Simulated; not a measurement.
# RuC (triplet): PBE, BLYP, r2SCAN, B97M-V, PBE0, B3LYP over vertical spin and charge gaps, def2-QZVPP

Aim: run RuC (triplet) with these functionals over vertical spin and charge gaps, and hold them against the top wave-function level at the same points.

Computed with an electronic-structure code, Gaussian basis. Level: def2-QZVPP, all electrons in the functionals.

Plan: PBE, BLYP, r2SCAN, B97M-V, PBE0, B3LYP, at charge 0, triplet; charge 0, singlet; charge 0, quintet; charge 1, doublet; charge 1, quartet.

2 further runs of the same task are left out: 2 set aside as unsound or not needed.

### 1 What is computed

The geometry is a PBE0/def2-TZVP stationary point (not a proven minimum). No spin-orbit coupling is included. Elements past krypton take def2 core potentials.

2 atoms, charge 0, spin multiplicity 3.

Atoms are counted from 1 here; the program's logs count them from 0.

Bond lengths: Ru1–C2 1.605 Å.

Coordinates:

```
Ru    0.00000    0.00000    0.00000
C     0.00000    0.00000    1.60540
```

No dispersion term is added; B97M-V holds VV10 nonlocal correlation. B3LYP takes the VWN-RPA correlation.

The geometry shown and the zero of energy belong to the point charge 0, triplet. The yardstick, UCCSD(T), and other wave-function levels (R restricted, U unrestricted, valence and pair active spaces) come from earlier runs.

### 2 PBE, charge 0, triplet

in.yaml

```yaml
crystal:
  periodic: [false, false, false]
  atoms:
    - {symbol: Ru, position_ang: [0.000000, 0.000000, 0.000000]}
    - {symbol: C, position_ang: [0.000000, 0.000000, 1.605400]}
basis:
  gaussian: {orbitals: "def2-QZVPP.json"}
magnetization: {spin_polarized: true, initial_magnetization: 2}
hamiltonian: {xc: {name: PBE}}
output: {orbitals: {seedname: orbitals}}
```

On the command line:

```bash
$ dft run in.yaml --threads 2 --pin off --events-out ev --progress --plain --max-ram 24576MiB --backend cuda --devices 0, --max-vram 18GiB
```

Output, shortened:

```text
Functional definition: PBE
  name "PBE"
  cite "Perdew, Burke & Ernzerhof, Phys. Rev. Lett. 77, 3865 (1996) doi:10.1103/PhysRevLett.77.3865"
  parent pbe
[...]
558 factors; their error is unknown
[...]
mean field -3615.92215531 eV, -132.8826882475 hartree, gradient 2.1e-5 eV, S^2 2.016264; 8 other end points of the search recorded, 0 dependent functions left out
reference -3615.92219832 eV, -132.8826898282 hartree; 12, 10 occupied and 133, 135 virtual orbitals, 558 factors
Total energy: -3615.92219832 eV, -132.8826898282 hartree
```

Run time: 9 s. Hardware: 1 × H100 (card shared with other runs) with 2 threads of AMD EPYC 7R13, shared host; peak host memory 0.8 GiB.

From the report: ⟨S²⟩ of the determinant 2.016 (pure triplet: 2.00).

### 3 PBE, charge 0, singlet

in.yaml, as its differences from that of step 2:

```diff
@@ -7,3 +7,3 @@
   gaussian: {orbitals: "def2-QZVPP.json"}
-magnetization: {spin_polarized: true, initial_magnetization: 2}
+magnetization: {spin_polarized: true, initial_magnetization: 0}
 hamiltonian: {xc: {name: PBE}}
```

The command is unchanged.

Output, shortened:

```text
Functional definition: PBE
  name "PBE"
  cite "Perdew, Burke & Ernzerhof, Phys. Rev. Lett. 77, 3865 (1996) doi:10.1103/PhysRevLett.77.3865"
  parent pbe
[...]
558 factors; their error is unknown
[...]
mean field -3615.97998134 eV, -132.8848133150 hartree, gradient 1.1e-5 eV, S^2 0.614198; 14 other end points of the search recorded, 0 dependent functions left out
reference -3615.98002208 eV, -132.8848148123 hartree; 11, 11 occupied and 134, 134 virtual orbitals, 558 factors
Total energy: -3615.98002208 eV, -132.8848148123 hartree
```

Run time: 11 s. Hardware: 1 × H100 (card shared with other runs) with 2 threads of AMD EPYC 7R13, shared host; peak host memory 0.8 GiB.

From the report: ⟨S²⟩ of the determinant 0.614 (pure singlet: 0.00). The determinant is far from a pure spin state, so its energy mixes those of several spin states (harmless only where they are near-degenerate, as at dissociation).

From charge 0, triplet: -1.3 kcal/mol.

### 4 PBE, charge 0, quintet

in.yaml, as its differences from that of step 3:

```diff
@@ -7,3 +7,3 @@
   gaussian: {orbitals: "def2-QZVPP.json"}
-magnetization: {spin_polarized: true, initial_magnetization: 0}
+magnetization: {spin_polarized: true, initial_magnetization: 4}
 hamiltonian: {xc: {name: PBE}}
```

Launched as before.

Output, shortened:

```text
Functional definition: PBE
  name "PBE"
  cite "Perdew, Burke & Ernzerhof, Phys. Rev. Lett. 77, 3865 (1996) doi:10.1103/PhysRevLett.77.3865"
  parent pbe
[...]
558 factors; their error is unknown
[...]
mean field -3613.64804758 eV, -132.7991163298 hartree, gradient 6.8e-6 eV, S^2 6.014860; 6 other end points of the search recorded, 0 dependent functions left out
reference -3613.64809857 eV, -132.7991182038 hartree; 13, 9 occupied and 132, 136 virtual orbitals, 558 factors
Total energy: -3613.64809857 eV, -132.7991182038 hartree
```

Wall time 9 s (1 × H100 (card shared with other runs) with 2 threads of AMD EPYC 7R13, shared host); peak host memory 0.79 GiB.

From the report: ⟨S²⟩ of the determinant 6.015 (pure quintet: 6.00).

From charge 0, triplet: +52.4 kcal/mol.

### 5 PBE, charge 1, doublet

in.yaml, as its differences from that of step 4:

```diff
@@ -7,3 +7,4 @@
   gaussian: {orbitals: "def2-QZVPP.json"}
-magnetization: {spin_polarized: true, initial_magnetization: 4}
+total_charge: 1
+magnetization: {spin_polarized: true, initial_magnetization: 1}
 hamiltonian: {xc: {name: PBE}}
```

Same command.

Output, shortened:

```text
Functional definition: PBE
  name "PBE"
  cite "Perdew, Burke & Ernzerhof, Phys. Rev. Lett. 77, 3865 (1996) doi:10.1103/PhysRevLett.77.3865"
  parent pbe
[...]
558 factors; their error is unknown
[...]
mean field -3608.16167292 eV, -132.5974957799 hartree, gradient 2.3e-5 eV, S^2 0.770741; 7 other end points of the search recorded, 0 dependent functions left out
reference -3608.16170707 eV, -132.5974970348 hartree; 11, 10 occupied and 134, 135 virtual orbitals, 558 factors
Total energy: -3608.16170707 eV, -132.5974970348 hartree
```

Run time: 9.5 s. Hardware: 1 × H100 (card shared with other runs) with 2 threads of AMD EPYC 7R13, shared host; peak host memory 0.79 GiB.

From the report: ⟨S²⟩ of the determinant 0.771 (pure doublet: 0.75).

From charge 0, triplet: +179.0 kcal/mol.

### 6 PBE, charge 1, quartet

in.yaml, as its differences from that of step 5:

```diff
@@ -8,3 +8,3 @@
 total_charge: 1
-magnetization: {spin_polarized: true, initial_magnetization: 1}
+magnetization: {spin_polarized: true, initial_magnetization: 3}
 hamiltonian: {xc: {name: PBE}}
```

The command is unchanged.

Output, shortened:

```text
Functional definition: PBE
  name "PBE"
  cite "Perdew, Burke & Ernzerhof, Phys. Rev. Lett. 77, 3865 (1996) doi:10.1103/PhysRevLett.77.3865"
  parent pbe
[...]
558 factors; their error is unknown
[...]
mean field -3606.64082963 eV, -132.5416058200 hartree, gradient 2.8e-5 eV, S^2 3.777489; 8 other end points of the search recorded, 0 dependent functions left out
reference -3606.64087283 eV, -132.5416074076 hartree; 12, 9 occupied and 133, 136 virtual orbitals, 558 factors
Total energy: -3606.64087283 eV, -132.5416074076 hartree
```

Wall time 15 s (1 × H100 (card shared with other runs) with 2 threads of AMD EPYC 7R13, shared host); peak host memory 0.79 GiB.

From the report: ⟨S²⟩ of the determinant 3.777 (pure quartet: 3.75).

From charge 0, triplet: +214.0 kcal/mol.

### 7 BLYP, charge 0, triplet

in.yaml

```yaml
crystal:
  periodic: [false, false, false]
  atoms:
    - {symbol: Ru, position_ang: [0.000000, 0.000000, 0.000000]}
    - {symbol: C, position_ang: [0.000000, 0.000000, 1.605400]}
basis:
  gaussian: {orbitals: "def2-QZVPP.json"}
magnetization: {spin_polarized: true, initial_magnetization: 2}
hamiltonian: {xc: {name: BLYP}}
```

The command is unchanged.

Output, shortened:

```text
Functional definition: BLYP
  name "BLYP"
  cite "Becke, Phys. Rev. A 38, 3098 (1988) doi:10.1103/PhysRevA.38.3098"
  cite "Lee, Yang & Parr, Phys. Rev. B 37, 785 (1988) doi:10.1103/PhysRevB.37.785"
[...]
558 factors; their error is unknown
[...]
mean field -3615.79616008 eV, -132.8780580082 hartree, gradient 6.3e-5 eV, S^2 2.012296; 9 other end points of the search recorded, 0 dependent functions left out
reference -3615.79641062 eV, -132.8780672153 hartree; 12, 10 occupied and 133, 135 virtual orbitals, 558 factors
Total energy: -3615.79641062 eV, -132.8780672153 hartree
```

It took 10 s on 1 × H100 (card shared with other runs) with 2 threads of AMD EPYC 7R13, shared host; peak host memory 0.79 GiB.

From the report: ⟨S²⟩ of the determinant 2.012 (pure triplet: 2.00).

### 8 BLYP, charge 0, singlet

in.yaml, as its differences from that of step 7:

```diff
@@ -7,3 +7,3 @@
   gaussian: {orbitals: "def2-QZVPP.json"}
-magnetization: {spin_polarized: true, initial_magnetization: 2}
+magnetization: {spin_polarized: true, initial_magnetization: 0}
 hamiltonian: {xc: {name: BLYP}}
```

Launched as before.

Output, shortened:

```text
Functional definition: BLYP
  name "BLYP"
  cite "Becke, Phys. Rev. A 38, 3098 (1988) doi:10.1103/PhysRevA.38.3098"
  cite "Lee, Yang & Parr, Phys. Rev. B 37, 785 (1988) doi:10.1103/PhysRevB.37.785"
[...]
558 factors; their error is unknown
[...]
mean field -3615.85871481 eV, -132.8803568522 hartree, gradient 1.9e-5 eV, S^2 0.616958; 8 other end points of the search recorded, 0 dependent functions left out
reference -3615.85896925 eV, -132.8803662028 hartree; 11, 11 occupied and 134, 134 virtual orbitals, 558 factors
Total energy: -3615.85896925 eV, -132.8803662028 hartree
```

Wall time 16 s (1 × H100 (card shared with other runs) with 2 threads of AMD EPYC 7R13, shared host); peak host memory 0.79 GiB.

From the report: ⟨S²⟩ of the determinant 0.617 (pure singlet: 0.00). The determinant is far from a pure spin state, so its energy mixes those of several spin states (harmless only where they are near-degenerate, as at dissociation).

From charge 0, triplet: -1.4 kcal/mol.

### 9 BLYP, charge 0, quintet

in.yaml, as its differences from that of step 8:

```diff
@@ -7,3 +7,3 @@
   gaussian: {orbitals: "def2-QZVPP.json"}
-magnetization: {spin_polarized: true, initial_magnetization: 0}
+magnetization: {spin_polarized: true, initial_magnetization: 4}
 hamiltonian: {xc: {name: BLYP}}
```

Same command.

Output, shortened:

```text
Functional definition: BLYP
  name "BLYP"
  cite "Becke, Phys. Rev. A 38, 3098 (1988) doi:10.1103/PhysRevA.38.3098"
  cite "Lee, Yang & Parr, Phys. Rev. B 37, 785 (1988) doi:10.1103/PhysRevB.37.785"
[...]
558 factors; their error is unknown
[...]
mean field -3613.39914283 eV, -132.7899692492 hartree, gradient 7.7e-5 eV, S^2 6.011750; 6 other end points of the search recorded, 0 dependent functions left out
reference -3613.39940113 eV, -132.7899787416 hartree; 13, 9 occupied and 132, 136 virtual orbitals, 558 factors
Total energy: -3613.39940113 eV, -132.7899787416 hartree
```

Run time: 14 s. Hardware: 1 × H100 (card shared with other runs) with 2 threads of AMD EPYC 7R13, shared host; peak host memory 0.79 GiB.

From the report: ⟨S²⟩ of the determinant 6.012 (pure quintet: 6.00).

From charge 0, triplet: +55.3 kcal/mol.

### 10 BLYP, charge 1, doublet

in.yaml, as its differences from that of step 9:

```diff
@@ -7,3 +7,4 @@
   gaussian: {orbitals: "def2-QZVPP.json"}
-magnetization: {spin_polarized: true, initial_magnetization: 4}
+total_charge: 1
+magnetization: {spin_polarized: true, initial_magnetization: 1}
 hamiltonian: {xc: {name: BLYP}}
```

Same command.

Output, shortened:

```text
Functional definition: BLYP
  name "BLYP"
  cite "Becke, Phys. Rev. A 38, 3098 (1988) doi:10.1103/PhysRevA.38.3098"
  cite "Lee, Yang & Parr, Phys. Rev. B 37, 785 (1988) doi:10.1103/PhysRevB.37.785"
[...]
558 factors; their error is unknown
[...]
mean field -3608.10700901 eV, -132.5954869183 hartree, gradient 6.6e-5 eV, S^2 0.766996; 8 other end points of the search recorded, 0 dependent functions left out
reference -3608.10725961 eV, -132.5954961278 hartree; 11, 10 occupied and 134, 135 virtual orbitals, 558 factors
Total energy: -3608.10725961 eV, -132.5954961278 hartree
```

Run time: 4.7 s. Hardware: 1 × H100 (card shared with other runs) with 2 threads of AMD EPYC 7R13, shared host; peak host memory 0.79 GiB.

From the report: ⟨S²⟩ of the determinant 0.767 (pure doublet: 0.75).

From charge 0, triplet: +177.3 kcal/mol.

### 11 BLYP, charge 1, quartet

in.yaml, as its differences from that of step 10:

```diff
@@ -8,3 +8,3 @@
 total_charge: 1
-magnetization: {spin_polarized: true, initial_magnetization: 1}
+magnetization: {spin_polarized: true, initial_magnetization: 3}
 hamiltonian: {xc: {name: BLYP}}
```

Launched as before.

Output, shortened:

```text
Functional definition: BLYP
  name "BLYP"
  cite "Becke, Phys. Rev. A 38, 3098 (1988) doi:10.1103/PhysRevA.38.3098"
  cite "Lee, Yang & Parr, Phys. Rev. B 37, 785 (1988) doi:10.1103/PhysRevB.37.785"
[...]
558 factors; their error is unknown
[...]
mean field -3606.53324102 eV, -132.5376520116 hartree, gradient 7.6e-5 eV, S^2 3.772568; 9 other end points of the search recorded, 0 dependent functions left out
reference -3606.53350309 eV, -132.5376616424 hartree; 12, 9 occupied and 133, 136 virtual orbitals, 558 factors
Total energy: -3606.53350309 eV, -132.5376616424 hartree
```

Wall time 9.5 s (1 × H100 (card shared with other runs) with 2 threads of AMD EPYC 7R13, shared host); peak host memory 0.79 GiB.

From the report: ⟨S²⟩ of the determinant 3.773 (pure quartet: 3.75).

From charge 0, triplet: +213.6 kcal/mol.

### 12 r2SCAN, charge 0, triplet

in.yaml

```yaml
crystal:
  periodic: [false, false, false]
  atoms:
    - {symbol: Ru, position_ang: [0.000000, 0.000000, 0.000000]}
    - {symbol: C, position_ang: [0.000000, 0.000000, 1.605400]}
basis:
  gaussian: {orbitals: "def2-QZVPP.json"}
magnetization: {spin_polarized: true, initial_magnetization: 2}
hamiltonian: {xc: {name: r2SCAN}}
```

Launched as before.

Output, shortened:

```text
Functional definition: r2SCAN
  name "r2SCAN"
  cite "Furness, Kaplan, Ning, Perdew & Sun, J. Phys. Chem. Lett. 11, 8208 (2020) doi:10.1021/acs.jpclett.0c02405"
  cite "Furness, Kaplan, Ning, Perdew & Sun, J. Phys. Chem. Lett. 11, 9248 (2020) doi:10.1021/acs.jpclett.0c03077"
  parent r2scan
[...]
558 factors; their error is unknown
[...]
mean field -3616.76516569 eV, -132.9136683077 hartree, gradient 4.9e-5 eV, S^2 2.037520; 2 other end points of the search recorded, 0 dependent functions left out
reference -3616.76518733 eV, -132.9136691029 hartree; 12, 10 occupied and 133, 135 virtual orbitals, 558 factors
Total energy: -3616.76518733 eV, -132.9136691029 hartree
```

Run time: 13 s. Hardware: 1 × H100 (card shared with other runs) with 2 threads of AMD EPYC 7R13, shared host; peak host memory 0.81 GiB.

From the report: ⟨S²⟩ of the determinant 2.038 (pure triplet: 2.00).

### 13 r2SCAN, charge 0, singlet

in.yaml, as its differences from that of step 12:

```diff
@@ -7,3 +7,3 @@
   gaussian: {orbitals: "def2-QZVPP.json"}
-magnetization: {spin_polarized: true, initial_magnetization: 2}
+magnetization: {spin_polarized: true, initial_magnetization: 0}
 hamiltonian: {xc: {name: r2SCAN}}
```

The command is unchanged.

Output, shortened:

```text
Functional definition: r2SCAN
  name "r2SCAN"
  cite "Furness, Kaplan, Ning, Perdew & Sun, J. Phys. Chem. Lett. 11, 8208 (2020) doi:10.1021/acs.jpclett.0c02405"
  cite "Furness, Kaplan, Ning, Perdew & Sun, J. Phys. Chem. Lett. 11, 9248 (2020) doi:10.1021/acs.jpclett.0c03077"
  parent r2scan
[...]
558 factors; their error is unknown
[...]
mean field -3616.61466177 eV, -132.9081373905 hartree, gradient 6.2e-6 eV, S^2 0.741001; 5 other end points of the search recorded, 0 dependent functions left out
reference -3616.61468330 eV, -132.9081381818 hartree; 11, 11 occupied and 134, 134 virtual orbitals, 558 factors
Total energy: -3616.61468330 eV, -132.9081381818 hartree
```

Run time: 20 s. Hardware: 1 × H100 (card shared with other runs) with 2 threads of AMD EPYC 7R13, shared host; peak host memory 0.84 GiB.

From the report: ⟨S²⟩ of the determinant 0.741 (pure singlet: 0.00). The determinant is far from a pure spin state, so its energy mixes those of several spin states (harmless only where they are near-degenerate, as at dissociation).

From charge 0, triplet: +3.5 kcal/mol.

### 14 r2SCAN, charge 0, quintet

in.yaml, as its differences from that of step 13:

```diff
@@ -7,3 +7,3 @@
   gaussian: {orbitals: "def2-QZVPP.json"}
-magnetization: {spin_polarized: true, initial_magnetization: 0}
+magnetization: {spin_polarized: true, initial_magnetization: 4}
 hamiltonian: {xc: {name: r2SCAN}}
```

Launched as before.

Output, shortened:

```text
Functional definition: r2SCAN
  name "r2SCAN"
  cite "Furness, Kaplan, Ning, Perdew & Sun, J. Phys. Chem. Lett. 11, 8208 (2020) doi:10.1021/acs.jpclett.0c02405"
  cite "Furness, Kaplan, Ning, Perdew & Sun, J. Phys. Chem. Lett. 11, 9248 (2020) doi:10.1021/acs.jpclett.0c03077"
  parent r2scan
[...]
558 factors; their error is unknown
[...]
mean field -3614.74372548 eV, -132.8393817502 hartree, gradient 8.5e-5 eV, S^2 6.037497; 5 other end points of the search recorded, 0 dependent functions left out
reference -3614.74374808 eV, -132.8393825808 hartree; 13, 9 occupied and 132, 136 virtual orbitals, 558 factors
Total energy: -3614.74374808 eV, -132.8393825808 hartree
```

It took 13 s on 1 × H100 (card shared with other runs) with 2 threads of AMD EPYC 7R13, shared host; peak host memory 0.82 GiB.

From the report: ⟨S²⟩ of the determinant 6.037 (pure quintet: 6.00).

From charge 0, triplet: +46.6 kcal/mol.

### 15 r2SCAN, charge 1, doublet

in.yaml, as its differences from that of step 14:

```diff
@@ -7,3 +7,4 @@
   gaussian: {orbitals: "def2-QZVPP.json"}
-magnetization: {spin_polarized: true, initial_magnetization: 4}
+total_charge: 1
+magnetization: {spin_polarized: true, initial_magnetization: 1}
 hamiltonian: {xc: {name: r2SCAN}}
```

Launched as before.

Output, shortened:

```text
Functional definition: r2SCAN
  name "r2SCAN"
  cite "Furness, Kaplan, Ning, Perdew & Sun, J. Phys. Chem. Lett. 11, 8208 (2020) doi:10.1021/acs.jpclett.0c02405"
  cite "Furness, Kaplan, Ning, Perdew & Sun, J. Phys. Chem. Lett. 11, 9248 (2020) doi:10.1021/acs.jpclett.0c03077"
  parent r2scan
[...]
558 factors; their error is unknown
[...]
mean field -3609.02156452 eV, -132.6290962133 hartree, gradient 2.7e-5 eV, S^2 0.800092; 3 other end points of the search recorded, 0 dependent functions left out
reference -3609.02157743 eV, -132.6290966879 hartree; 11, 10 occupied and 134, 135 virtual orbitals, 558 factors
Total energy: -3609.02157743 eV, -132.6290966879 hartree
```

Wall time 7.5 s (1 × H100 (card shared with other runs) with 2 threads of AMD EPYC 7R13, shared host); peak host memory 0.81 GiB.

From the report: ⟨S²⟩ of the determinant 0.800 (pure doublet: 0.75).

From charge 0, triplet: +178.6 kcal/mol.

### 16 r2SCAN, charge 1, quartet

in.yaml, as its differences from that of step 15:

```diff
@@ -8,3 +8,3 @@
 total_charge: 1
-magnetization: {spin_polarized: true, initial_magnetization: 1}
+magnetization: {spin_polarized: true, initial_magnetization: 3}
 hamiltonian: {xc: {name: r2SCAN}}
```

Launched as before.

Output, shortened:

```text
Functional definition: r2SCAN
  name "r2SCAN"
  cite "Furness, Kaplan, Ning, Perdew & Sun, J. Phys. Chem. Lett. 11, 8208 (2020) doi:10.1021/acs.jpclett.0c02405"
  cite "Furness, Kaplan, Ning, Perdew & Sun, J. Phys. Chem. Lett. 11, 9248 (2020) doi:10.1021/acs.jpclett.0c03077"
  parent r2scan
[...]
558 factors; their error is unknown
[...]
mean field -3607.63772531 eV, -132.5782410606 hartree, gradient 5.8e-5 eV, S^2 3.811666; 7 other end points of the search recorded, 0 dependent functions left out
reference -3607.63774105 eV, -132.5782416387 hartree; 12, 9 occupied and 133, 136 virtual orbitals, 558 factors
Total energy: -3607.63774105 eV, -132.5782416387 hartree
```

Run time: 12 s. Hardware: 1 × H100 (card shared with other runs) with 2 threads of AMD EPYC 7R13, shared host; peak host memory 0.83 GiB.

From the report: ⟨S²⟩ of the determinant 3.812 (pure quartet: 3.75).

From charge 0, triplet: +210.5 kcal/mol.

### 17 B97M-V, charge 0, triplet

in.yaml

```yaml
crystal:
  periodic: [false, false, false]
  atoms:
    - {symbol: Ru, position_ang: [0.000000, 0.000000, 0.000000]}
    - {symbol: C, position_ang: [0.000000, 0.000000, 1.605400]}
basis:
  gaussian: {orbitals: "def2-QZVPP.json"}
magnetization: {spin_polarized: true, initial_magnetization: 2}
hamiltonian: {xc: {name: B97M-V}}
```

The command is unchanged.

Output, shortened:

```text
Functional definition: B97M-V
  name "B97M-V"
  cite "Mardirossian & Head-Gordon, J. Chem. Phys. 142, 074111 (2015) doi:10.1063/1.4907719"
  cite "Becke, J. Chem. Phys. 107, 8554 (1997) doi:10.1063/1.475007"
  cite "Vydrov & Van Voorhis, J. Chem. Phys. 133, 244103 (2010) doi:10.1063/1.3521275"
  # Of w^i u^j: cxij and so on, Table III.
[...]
  gx(w, u) = cx00 + cx01*u + cx02*u^2 + (cx10 + cx11*u)*w
[...]
  gos(w, u) = cos00 + cos01*u + cos03*u^3 + cos10*w + cos32*w^3*u^2
[...]
      + integral(e_c_pw_mod_opposite_spin*gos(b97_w_opposite, b97_u_opposite)) + vv10(b, c)
558 factors; their error is unknown
[...]
mean field -3616.12310182 eV, -132.8900728955 hartree, gradient 3.5e-5 eV, S^2 2.037218; 3 other end points of the search recorded, 0 dependent functions left out
reference -3616.12316325 eV, -132.8900751532 hartree; 12, 10 occupied and 133, 135 virtual orbitals, 558 factors
Total energy: -3616.12316325 eV, -132.8900751532 hartree
```

Wall time 11 s (1 × H100 (card shared with other runs) with 2 threads of AMD EPYC 7R13, shared host); peak host memory 0.87 GiB.

From the report: ⟨S²⟩ of the determinant 2.037 (pure triplet: 2.00).

(Continued in part 2 of 2.)
